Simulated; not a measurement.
**Ge: stress in a strained cell**

Ge is deformed so: zz strain of -2 %. What stress and forces result, by LAPW, PAW and all-electron datasets made for the crystal?

Method: DFT PBE, scalar-relativistic.

### 1 The system as given

It takes space group P6_3/mmc (No. 194, hexagonal). Conventional cell: a = 3.998 Å, b = 3.998 Å, c = 6.599 Å, α = 90.00°, β = 90.00°, γ = 120.00°. Around Ge (site symmetry 3m) lie 4 Ge at 2.45 to 2.47 Å.

Structure file:

```cif
data_structure
_symmetry_space_group_name_H-M 'P6_3/mmc'
_symmetry_Int_Tables_number 194
_cell_length_a 3.9976
_cell_length_b 3.9976
_cell_length_c 6.5994
_cell_angle_alpha 90.000
_cell_angle_beta 90.000
_cell_angle_gamma 120.000
_cell_volume 91.33
loop_
_atom_site_label
_atom_site_type_symbol
_atom_site_symmetry_multiplicity
_atom_site_Wyckoff_symbol
_atom_site_fract_x
_atom_site_fract_y
_atom_site_fract_z
_atom_site_occupancy
Ge1 Ge 4 f 0.66667 0.33333 0.06290 1
```

The file gives the conventional cell by its symmetry; the runs use the cell typed in the input.

Atoms are numbered in the order of the input: Ge1, Ge2, Ge3, Ge4.

### 2 The deformed structure

Space group P6_3/mmc before, P6_3/mmc after.

### 3 Full-potential LAPW

Contents of input.yaml:

```yaml
crystal:
  lattice:
    - [3.9975858431, 0.0, 0.0]
    - [-1.9987929216, 3.462010894, 0.0]
    - [0.0, 0.0, 6.467390391]
  atoms:
    - { symbol: Ge, position: [0.6666666667, 0.3333333333, 0.06290125] }
    - { symbol: Ge, position: [0.3333333333, 0.6666666667, 0.56290125] }
    - { symbol: Ge, position: [0.6666666667, 0.3333333333, 0.43709875] }
    - { symbol: Ge, position: [0.3333333333, 0.6666666667, 0.93709875] }
kpoints:
  mp_grid: { grid: [11, 11, 6] }
  band_path:
    path:
      - [0.0, 0.0, 0.0]
      - [0.5, 0.0, 0.0]
      - [0.3333333333, 0.3333333333, 0.0]
      - [0.0, 0.0, 0.0]
      - [0.0, 0.0, 0.5]
      - [0.5, 0.0, 0.5]
      - [0.3333333333, 0.3333333333, 0.5]
      - [0.0, 0.0, 0.5]
      - [0.5, 0.0, 0.5]
    npoints: 5
scf:
  occupations: { method: fermi_dirac, width: 0.05 }
hamiltonian:
  xc: pbe
  pseudopotentials: { kind: all_electron, lapw: { basis_error: 0.001 } }
output:
  forces: true
  stress: true
  eigenvalues: true
```

On the command line:

```sh
dft run input.yaml --threads 1 --pin off --max-ram 4096MiB --backend cpu --events-out ev --progress --plain --runs-dir out
```

The log of the run, shortened:

```text
LAPW: plane waves up to 9.253 Å⁻¹, error target 1.0e-3 eV per atom; small_component_spin mean_spin; Ge in spheres of 1.210 Å, 22 of its electrons in bands, Dirac shells []
[...]
Pseudopotentials: kind: all_electron
Pseudopotential: Ge, LAPW, valence charge 22, Koelling and Harmon's equation, gaussian nucleus
Functional definition: PBE
[...]
Crystal: 4 atoms, lattice volume = 89.507 Å³
Basis set: ecut = 326.2012607528657 eV, 1165 PW (Γ), exchange–correlation at level 2
Bands: 53, of which v1, the nominal top of the filled ones, is band 44 counted from 1 (43 counted from 0)
Symmetry: 24 space group operations
Space group: P63/mmc (ITA 194), of the structure as read, at distance tolerance 4.5e-5 Å
k-points: 64 of 726
[...]
SCF iter   1: F=—  HF=-228465.236558 eV  |F-HF|=—  |Δ(HF+E_count)|=         —  Δρ=2.96e-2  dr2=8.83e-1  ethr=9.99e-4  ⟨swp⟩=2.0  Hψ=20826  notcnv=0
[...]
the basis was enlarged: its passes take 219.9 KiB over the memory plan, 1 of 1 planned eigensolver slots
[...]
SCF iter   7: F=-228465.071502 eV  HF=-228465.071502 eV  |F-HF|=2.54e-7  |Δ(HF+E_count)|=   2.59e-5  Δρ=9.56e-6  dr2=9.85e-8  ethr=8.01e-9  ⟨swp⟩=3.0  Hψ=10002  notcnv=0
[...]
NSCF: frozen V_eff on 41 k-points
SCF converged after 7 iterations
Free energy (F): -228465.071502 eV
[...]
E sigma→0 (E₀):  -228465.071077 eV
Entropy (-TS):   -0.000849 eV (-0.212 meV/atom)
Fermi energy:    10.243031 eV
[...]
--- Forces (eV/Å), atoms counted from 1 ---
  atom   1  Ge     0.00000000    -0.00000000    -0.21725438
  atom   2  Ge    -0.00000000     0.00000000    -0.21725438
  atom   3  Ge     0.00000000    -0.00000000     0.21725438
  atom   4  Ge    -0.00000000     0.00000000     0.21725438
[...]
--- Stress (GPa, compression-positive) ---
        3.196902      -0.000000       0.000000
       -0.000000       3.196902       0.000000
        0.000000       0.000000       7.089157
  P = ⅓ Tr σ = 4.4943 GPa (44.943 kbar)
--- Band table (eV; the first three rows and the last of 64) ---
[...]
```

Wall time 1.9 min (1 thread of Arm Neoverse V1, shared host); peak memory 0.67 GiB.

Result: pressure 4.49 GPa; no gap; largest force 0.217 eV/Å.

### 4 Frozen-core PAW

Contents of input.yaml:

```yaml
crystal:
  lattice:
    - [3.9975858431, 0.0, 0.0]
    - [-1.9987929216, 3.462010894, 0.0]
    - [0.0, 0.0, 6.467390391]
  atoms:
    - { symbol: Ge, position: [0.6666666667, 0.3333333333, 0.06290125] }
    - { symbol: Ge, position: [0.3333333333, 0.6666666667, 0.56290125] }
    - { symbol: Ge, position: [0.6666666667, 0.3333333333, 0.43709875] }
    - { symbol: Ge, position: [0.3333333333, 0.6666666667, 0.93709875] }
kpoints:
  mp_grid: { grid: [11, 11, 6] }
scf:
  occupations: { method: fermi_dirac, width: 0.05 }
hamiltonian:
  xc: pbe
  pseudopotentials: { kind: paw }
output:
  forces: true
  stress: true
  eigenvalues: true
  efg: { contact_densities: true }
  write_density: true
  write_potential: true
  elf: true
  volumetric_format: npy
```

On the command line:

```sh
dft run input.yaml --threads 1 --pin off --max-ram 4096MiB --backend cpu --events-out ev --progress --plain --runs-dir out
```

The log of the run:

```text
Engine: dft
Pseudopotentials: kind: paw
Pseudopotential: Ge, paw, valence charge 14, recommended cutoff 420 eV (normal)
[... 1 set-up line as earlier in the session ...]
  parameter kappa = 0.804
  parameter beta = 0.06672455060314922
  exchange = pbe_x(kappa = kappa, mu = beta*pi^2/3)
  correlation = pbe_c(beta = beta)
Crystal: 4 atoms, lattice volume = 89.507 Å³
Basis set: ecut = 420 eV, 1761 PW (Γ), exchange–correlation on 54×54×90 points (8 copies of the dense FFT grid, shifted against one another)
Bands: 34, of which v1, the nominal top of the filled ones, is band 28 counted from 1 (27 counted from 0)
[... 2 set-up lines as earlier in the session ...]
k-points: 64 of 726
Non-local potential: Ge, projectors of the file, l = 0: 2, l = 1: 2, l = 2: 3, l = 3: 1
PAW form: soft (Blöchl's): semilocal exchange-correlation on the pseudo side does not see the compensation charge
PAW one-centre angular grid: Ge, 590 points (default); XC on 64 Gauss nodes
Initial density: superposition of atomic densities (neutral atoms: chi_scale 0, normalization atom), corrected by the library's trained network
Initial wavefunctions: pseudopotential atomic-orbital guess
Functional: x = pbe(κ = 0.804, μ = 0.2195149727645171), c = pbe(β = 0.06672455060314922)
SCF iter   1: F=—  HF=-17179.774746 eV  |F-HF|=—  |Δ(HF+E_count)|=         —  Δρ=1.05e-3  dr2=1.12e-3  ethr=1.77e-3  ⟨swp⟩=6.1  Hψ=8387  notcnv=0
preconditioner: auto → Resta (q_TF=auto, 2.523 Å⁻¹)  ε∞=2.7  [insulator: Δε(μ)=0.190 eV  Ē_g=22.654 eV  σ=0.050 eV  W_gap=0.74  n_scr=22 (ndim 8)  ℏωp=29.4 eV  f_vac=0.071  D(μ)=0.09/eV (n_scr^D=0)  ε∞_Penn≈2.7]
SCF iter   2: F=—  HF=-17179.773027 eV  |F-HF|=—  |Δ(HF+E_count)|=   1.72e-3  Δρ=8.56e-4  dr2=4.59e-4  ethr=1.99e-6  ⟨swp⟩=2.0  Hψ=4356  notcnv=0
SCF iter   3: F=—  HF=-17179.772875 eV  |F-HF|=—  |Δ(HF+E_count)|=   1.52e-4  Δρ=4.32e-4  dr2=1.50e-4  ethr=8.19e-7  ⟨swp⟩=2.0  Hψ=3676  notcnv=0
SCF iter   4: F=—  HF=-17179.772943 eV  |F-HF|=—  |Δ(HF+E_count)|=   6.81e-5  Δρ=1.72e-4  dr2=1.30e-5  ethr=2.68e-7  ⟨swp⟩=2.0  Hψ=3910  notcnv=0
SCF iter   5: F=—  HF=-17179.772805 eV  |F-HF|=—  |Δ(HF+E_count)|=   1.39e-4  Δρ=3.42e-5  dr2=6.12e-7  ethr=2.32e-8  ⟨swp⟩=2.0  Hψ=3904  notcnv=0
SCF iter   6: F=-17179.772805 eV  HF=-17179.772805 eV  |F-HF|=1.40e-8  |Δ(HF+E_count)|=   2.44e-7  Δρ=4.35e-6  dr2=9.24e-9  ethr=1.79e-10  ⟨swp⟩=10.4  Hψ=14954  notcnv=0
SCF 1 converged in 6 iterations: F = -17179.772805 eV  dr2 = 9.24e-9
SCF converged after 6 iterations
Free energy (F): -17179.772805 eV
Harris-Foulkes:  -17179.772805 eV  (|F-HF|=1.40e-8)
Internal energy: -17179.771951 eV  (E = F + TS)
E sigma→0 (E₀):  -17179.772378 eV
Entropy (-TS):   -0.000854 eV (-0.214 meV/atom)
Fermi energy:    8.816857 eV
--- Per-component energies (eV) ---
  E_band       = -589.337918
  E_kinetic    = 447.151373
  E_local      = -9865.303840  (includes V_loc(G=0)·N_el)
  E_nonlocal   = 1674.897398
  E_hartree    = 4332.966029
  E_xc         = -302.887231
  E_vxc        = -259.279654  (∫ρ·V_xc dr)
  E_paw        = -8080.017980  (= ΣΔE_a)
  E_vpaw       = -1252.729091  (= ΣTr[D̂ρ^β])
  E_aug_tail   = 0.001391  (compensation charges beyond the density's cutoff)
  E_ewald      = -5386.579091
  E_smearing   = -0.000854  (= −TS)
  E_closure    = 0.000000  (closes the sum)
  Σ components = -17179.772805   (vs F -17179.772805, Δ=0.00e0)
--- Forces (eV/Å), atoms counted from 1 ---
  atom   1  Ge    -0.00000000     0.00000000    -0.21755296
  atom   2  Ge     0.00000000    -0.00000000    -0.21755296
  atom   3  Ge     0.00000000     0.00000000     0.21755296
  atom   4  Ge     0.00000000    -0.00000000     0.21755296
  max |Σ_I F_I| component: 2.78e-17 eV/Å
--- Stress (GPa, compression-positive) ---
        3.199216      -0.000000       0.000000
       -0.000000       3.199216       0.000000
        0.000000       0.000000       7.092738
  P = ⅓ Tr σ = 4.4971 GPa (44.971 kbar)
--- PAW observables at the nuclei: V_zz in 10²¹ V/m², potentials from the cell's mean, atoms counted from 1 ---
  atom   1  Ge V_zz =    -0.488682   η = 0.0000   by run symmetry: allowed
            electrostatic potential = -4321.714276 V   contact ρ = 210252.918149 e/Å³
  atom   2  Ge V_zz =    -0.488682   η = 0.0000   by run symmetry: allowed
            electrostatic potential = -4321.714276 V   contact ρ = 210252.918149 e/Å³
  atom   3  Ge V_zz =    -0.488682   η = 0.0000   by run symmetry: allowed
            electrostatic potential = -4321.714276 V   contact ρ = 210252.918149 e/Å³
  atom   4  Ge V_zz =    -0.488682   η = 0.0000   by run symmetry: allowed
            electrostatic potential = -4321.714276 V   contact ρ = 210252.918149 e/Å³
--- Band table (eV; the first three rows and the last of 64) ---
  k-point 0: bands = ["-16.1229", "-16.1229", "-16.1029", "-16.0847", "-16.0783", "-16.0783", "-16.0620", "-16.0620", "-15.9998", "-15.9998", "-15.8821", "-15.8821", "-15.8524", "-15.8489", "-15.8489", "-15.8301", "-15.8204", "-15.8204", "-15.7925", "-15.7925", "-4.1464", "-1.9161", "1.0181", "7.1667", "7.1667", "8.5681", "8.6347", "8.9146", "8.9146", "9.0125", "10.9305", "10.9305", "11.7566", "13.3790"]
  k-point 1: bands = ["-16.1208", "-16.1208", "-16.1013", "-16.0855", "-16.0845", "-16.0845", "-16.0554", "-16.0554", "-16.0041", "-16.0041", "-15.8788", "-15.8788", "-15.8514", "-15.8502", "-15.8502", "-15.8320", "-15.8188", "-15.8188", "-15.7944", "-15.7944", "-4.0577", "-2.2218", "1.4980", "7.1979", "7.2457", "7.2457", "8.6651", "8.7131", "8.7131", "10.0413", "11.1261", "11.1261", "11.8258", "13.1666"]
  k-point 2: bands = ["-16.1147", "-16.1147", "-16.0972", "-16.0950", "-16.0950", "-16.0880", "-16.0432", "-16.0432", "-16.0151", "-16.0151", "-15.8710", "-15.8710", "-15.8546", "-15.8546", "-15.8481", "-15.8368", "-15.8138", "-15.8138", "-15.7996", "-15.7996", "-3.7946", "-2.8104", "2.6033", "5.5632", "7.4764", "7.4764", "8.2836", "8.2836", "8.9526", "9.9531", "11.5681", "11.5681", "12.6742", "12.6742"]
  k-point 63: bands = ["-16.1379", "-16.1379", "-16.1273", "-16.1273", "-16.0500", "-16.0500", "-15.9895", "-15.9895", "-15.9679", "-15.9679", "-15.9320", "-15.9320", "-15.8957", "-15.8957", "-15.8691", "-15.8691", "-15.7869", "-15.7869", "-15.7729", "-15.7729", "-1.0997", "-1.0997", "0.6383", "0.6383", "4.5163", "4.5163", "6.7486", "6.7486", "10.1730", "10.1730", "13.1021", "13.1021", "13.8478", "13.8478"]
```

Run time: 15 s. Hardware: 1 thread of Arm Neoverse V1, shared host; peak memory 0.44 GiB.

This run gives: pressure 4.50 GPa; no gap; largest force 0.218 eV/Å; Vzz Ge1 -0.49 (η = 0.00) (10²¹ V/m²).

Density in a lattice plane of the grid's cell (edges 4.00 and 6.47 Å, at 0.333 of the third edge), which holds Ge.

Ten even steps from ' ' (0.03 e/Å³) to '@' (39.20 e/Å³):
```
                            
                            
                            
                            
                            
                            
                            
                            
                            
                  ::..      
                --@@##..    
                ..++==..    
                            
                            
                            
                            
                            
                ..**==..    
                ::@@##..    
                  ....      
```
Columns run along the first of these edges and rows up along the second, over one cell in 14 and 20 even steps from the bottom left corner. Atoms in the plane (fractional): Ge at (0.67, 0.06), Ge at (0.67, 0.44).

ELF in the same plane.

Values, 12 rows by 8 columns:
```
0.54 0.40 0.43 0.57 0.50 0.37 0.39 0.55
0.30 0.35 0.34 0.27 0.22 0.22 0.21 0.23
0.17 0.31 0.28 0.13 0.05 0.04 0.04 0.06
0.29 0.35 0.34 0.27 0.22 0.21 0.21 0.22
0.54 0.40 0.43 0.57 0.49 0.38 0.39 0.54
0.66 0.47 0.51 0.64 0.38 0.10 0.16 0.47
0.54 0.36 0.41 0.51 0.30 0.02 0.04 0.38
0.29 0.11 0.14 0.38 0.41 0.34 0.37 0.42
0.17 0.04 0.05 0.30 0.65 0.74 0.73 0.55
0.30 0.11 0.14 0.38 0.42 0.33 0.36 0.42
0.54 0.36 0.41 0.51 0.30 0.03 0.03 0.38
0.66 0.47 0.52 0.64 0.38 0.09 0.14 0.47
```
Columns run along the first of these edges and rows up along the second, over one cell in 8 and 12 even steps from the bottom left corner. Atoms in the plane (fractional): Ge at (0.67, 0.06), Ge at (0.67, 0.44).

Both are smooth fields of the valence electrons: close to the nuclei they are not physical.

Maxima of ELF outside the ion cores: 0.77 on the Ge–Ge line, 1.2 Å from Ge.

### 5 Datasets made for this crystal

Edit input.yaml of step 4 so:

```diff
@@ -16,3 +16,3 @@
   xc: pbe
-  pseudopotentials: { kind: paw }
+  pseudopotentials: { kind: all_electron, datasets: crystal }
 output:
@@ -22,5 +22 @@
   efg: { contact_densities: true }
-  write_density: true
-  write_potential: true
-  elf: true
-  volumetric_format: npy
```

On the command line:

```sh
dft run input.yaml --threads 1 --pin off --max-ram 4096MiB --backend cpu --events-out ev --progress --plain --runs-dir out
```

The log of the run:

```text
hamiltonian.pseudopotentials.datasets: crystal makes datasets for this crystal and solves the spheres of its atoms anew in each pass: cutoff 160.0 eV, the density's 960.0 eV; for an error of 0.50 meV an atom under PBE, 2.0 meV for the cell; an energy difference from a run of another recipe may be off by several times the error for the cell, under r2SCAN by more, where some 0.1 meV an atom stays at smaller errors; Ge in spheres of 1.207 Å, 4 of its electrons in bands, 10 on its site; only band paths and densities of states list, in semicore columns, the levels of the semicore shells that are solved separately: 3d of Ge
band count auto-derived: 14 (N_el = 16.0; filled up to band 8; 12 by the electrons, moments and atoms)
[... 2 set-up lines as earlier in the session ...]
Pseudopotential: Ge, paw, valence charge 14, recommended cutoff 160 eV (normal), Koelling and Harmon's equation, gaussian nucleus
[... 5 set-up lines as earlier in the session ...]
Crystal: 4 atoms, lattice volume = 89.507 Å³
Basis set: ecut = 160 eV, 391 PW (Γ), exchange–correlation on 48×48×72 points (8 copies of the dense FFT grid, shifted against one another)
Bands: 14, of which v1, the nominal top of the filled ones, is band 8 counted from 1 (7 counted from 0)
[... 2 set-up lines as earlier in the session ...]
k-points: 64 of 726
Non-local potential: Ge, projectors of the file, l = 0: 1, l = 1: 1
[... 1 set-up line as earlier in the session ...]
PAW one-centre angular grid: Ge, 110 points (default); XC on its mesh's 1867 points in the sphere
Initial density: superposition of atomic densities (neutral atoms: chi_scale 0, normalization atom)
[... 2 set-up lines as earlier in the session ...]
iter 1 solved again at ethr=7.13e-3 eV; its pass at ethr=1.00e-1 eV (dr2=1.14e0 eV) is discarded
SCF iter   1: F=—  HF=-228465.190883 eV  |F-HF|=—  |Δ(HF+E_count)|=         —  Δρ=3.38e-2  dr2=9.65e-1  ethr=7.13e-3  ⟨swp⟩=3.1  Hψ=6277  notcnv=0
preconditioner: auto → none  [insulator: Δε(μ)=0.182 eV  Ē_g=9.140 eV  σ=0.050 eV  W_gap=0.72  n_scr=10 (ndim 8)  ℏωp=15.7 eV  f_vac=0.000  D(μ)=0.09/eV (n_scr^D=0)  ε∞_Penn≈4.0]
SCF iter   2: F=—  HF=-228465.087053 eV  |F-HF|=—  |Δ(HF+E_count)|=   1.04e-1  Δρ=1.55e-2  dr2=1.85e-1  ethr=6.03e-3  ⟨swp⟩=2.0  Hψ=1792  notcnv=0
iter 3 solved again at ethr=3.72e-6 eV; its pass at ethr=1.16e-3 eV (dr2=5.95e-4 eV) is discarded
SCF iter   3: F=—  HF=-228465.073062 eV  |F-HF|=—  |Δ(HF+E_count)|=   1.40e-2  Δρ=1.02e-3  dr2=6.45e-4  ethr=3.72e-6  ⟨swp⟩=3.6  Hψ=4441  notcnv=0  defer=3
SCF iter   4: F=—  HF=-228465.073126 eV  |F-HF|=—  |Δ(HF+E_count)|=   6.34e-5  Δρ=3.36e-4  dr2=7.04e-5  ethr=3.72e-6  ⟨swp⟩=2.1  Hψ=1442  notcnv=0  defer=1
SCF iter   5: F=—  HF=-228465.073159 eV  |F-HF|=—  |Δ(HF+E_count)|=   3.30e-5  Δρ=2.58e-5  dr2=2.93e-7  ethr=4.40e-7  ⟨swp⟩=3.0  Hψ=1586  notcnv=0  defer=1
SCF iter   6: F=-228465.073159 eV  HF=-228465.073159 eV  |F-HF|=5.54e-8  |Δ(HF+E_count)|=   5.24e-7  Δρ=5.96e-6  dr2=3.14e-8  ethr=1.83e-9  ⟨swp⟩=3.4  Hψ=1984  notcnv=0  defer=1
SCF 1 converged in 6 iterations: F = -228465.073151 eV  dr2 = 3.14e-8
  Residual-converged pass: ⟨swp⟩=3.7  Hψ=1921  notcnv=0  max |occ|·‖R‖ = 6.5e-6 eV (tolerance 6.7e-6 eV)  dr2=3.04e-8  dr2_onsite=4.87e-8  max |Δocc| = 6.4e-9
SCF converged after 6 iterations
Free energy (F): -228465.073151 eV
Harris-Foulkes:  -228465.073151 eV  (|F-HF|=5.54e-8)
Internal energy: -228465.072302 eV  (E = F + TS)
E sigma→0 (E₀):  -228465.072727 eV
Entropy (-TS):   -0.000849 eV (-0.212 meV/atom)
Past the cutoff: the bands carry plane waves up to 1.75 times it, of which those up to 1.5 times it add -0.000136 eV an atom, each by itself; the spheres take 0.000139 eV an atom off the energy for waves past 1.75 times it
By the cutoff:   a pressure is off by up to 0.005 GPa (1.2 times the spheres' own share and the shells' term, over an atom's volume, and 0.004 GPa: a bound that held against runs at twice the plane waves)
Past the cutoffs: a stress includes 0.0008 GPa for waves and charges beyond them, in addition to the slope of what the spheres take
In the spheres:  the bands' charges fall short by 1.2e-6 e at most (sound up to 1e-3), those of shells solved beside the bands by 3.7e-7 e (sound up to 5e-4)
Fermi energy:    10.243024 eV
--- Per-component energies (eV) ---
  The terms above E_closure are by the made datasets' own strengths, without shells solved beside the bands.
--- Forces (eV/Å), atoms counted from 1 ---
  atom   1  Ge     0.00000000     0.00000000    -0.21727511
  atom   2  Ge    -0.00000000    -0.00000000    -0.21727511
  atom   3  Ge     0.00000000     0.00000000     0.21727511
  atom   4  Ge    -0.00000000    -0.00000000     0.21727511
  max |Σ_I F_I| component: 4.63e-18 eV/Å
--- Stress (GPa, compression-positive) ---
        3.194439      -0.000000       0.000000
        0.000000       3.194439       0.000000
        0.000000       0.000000       7.085802
  P = ⅓ Tr σ = 4.4916 GPa (44.916 kbar)
  It holds what live shells' own plane waves past their cutoff add
--- PAW observables at the nuclei: V_zz in 10²¹ V/m², potentials from the cell's mean, atoms counted from 1 ---
  atom   1  Ge V_zz =    -0.496030   η = 0.0000   by run symmetry: allowed
            electrostatic potential = -4321.654713 V   contact ρ = 210322.947951 e/Å³
  atom   2  Ge V_zz =    -0.496030   η = 0.0000   by run symmetry: allowed
            electrostatic potential = -4321.654713 V   contact ρ = 210322.947951 e/Å³
  atom   3  Ge V_zz =    -0.496030   η = 0.0000   by run symmetry: allowed
            electrostatic potential = -4321.654713 V   contact ρ = 210322.947951 e/Å³
  atom   4  Ge V_zz =    -0.496030   η = 0.0000   by run symmetry: allowed
            electrostatic potential = -4321.654713 V   contact ρ = 210322.947951 e/Å³
--- Band table (eV; the first three rows and the last of 64) ---
  k-point 0: bands = ["-2.7187", "-0.4889", "2.4450", "8.5929", "8.5929", "9.9972", "10.0600", "10.3401", "10.3401", "10.4445", "12.3582", "12.3582"]
  k-point 1: bands = ["-2.6301", "-0.7946", "2.9249", "8.6254", "8.6718", "8.6718", "10.0942", "10.1388", "10.1388", "11.4714", "12.5536", "12.5536"]
  k-point 2: bands = ["-2.3670", "-1.3830", "4.0302", "6.9903", "8.9024", "8.9024", "9.7094", "9.7094", "10.3819", "11.3829", "12.9954", "12.9954"]
  k-point 63: bands = ["0.3274", "0.3274", "2.0653", "2.0653", "5.9429", "5.9429", "8.1750", "8.1750", "11.6012", "11.6012", "14.5288", "14.5288"]
```

It took 11 s on 1 thread of Arm Neoverse V1, shared host; peak memory 0.51 GiB.

Read from it: pressure 4.49 GPa; no gap; largest force 0.217 eV/Å; Vzz Ge1 -0.50 (η = 0.00) (10²¹ V/m²).

### 6 Side by side

Stress (GPa, compression positive):

| method | xx | yy | zz | yz | xz | xy |
| --- | --- | --- | --- | --- | --- | --- |
| LAPW | 3.20 | 3.20 | 7.09 | 0.00 | 0.00 | 0.00 |
| PAW | 3.20 | 3.20 | 7.09 | 0.00 | 0.00 | 0.00 |
| crystal datasets | 3.19 | 3.19 | 7.09 | 0.00 | 0.00 | 0.00 |

Forces (eV/Å):

| atom | LAPW x | LAPW y | LAPW z | PAW x | PAW y | PAW z | crystal datasets x | crystal datasets y | crystal datasets z |
| --- | --- | --- | --- | --- | --- | --- | --- | --- | --- |
| Ge1 | 0.000 | 0.000 | -0.217 | 0.000 | 0.000 | -0.218 | 0.000 | 0.000 | -0.217 |
| Ge2 | 0.000 | 0.000 | -0.217 | 0.000 | 0.000 | -0.218 | 0.000 | 0.000 | -0.217 |
| Ge3 | 0.000 | 0.000 | 0.217 | 0.000 | 0.000 | 0.218 | 0.000 | 0.000 | 0.217 |
| Ge4 | 0.000 | 0.000 | 0.217 | 0.000 | 0.000 | 0.218 | 0.000 | 0.000 | 0.217 |

```
          method  pressure (GPa)  largest force (eV/Å)  Vzz Ge1 (10²¹ V/m²)  SCF cycles, all passes
            LAPW            4.49                 0.217                    –                       7
             PAW            4.50                 0.218                -0.49                       6
crystal datasets            4.49                 0.217                -0.50                       6
```

### 7 Summary of results

| quantity | value |
| --- | --- |
| pressure | LAPW 4.49, PAW 4.50, crystal datasets 4.49 GPa |
| largest shear or deviatoric stress (LAPW) | 2.59 GPa |

The largest part of the stress beyond the pressure is 2.59 GPa in size, in the zz component; the atoms are carried along and not relaxed. No run of the undeformed cell stands beside it, so the pressure holds what the given cell had before the change. PAW: stress within 0.01 GPa of LAPW, forces within 1 meV/Å. Crystal datasets: stress within 0.01 GPa of LAPW, forces within 1 meV/Å.
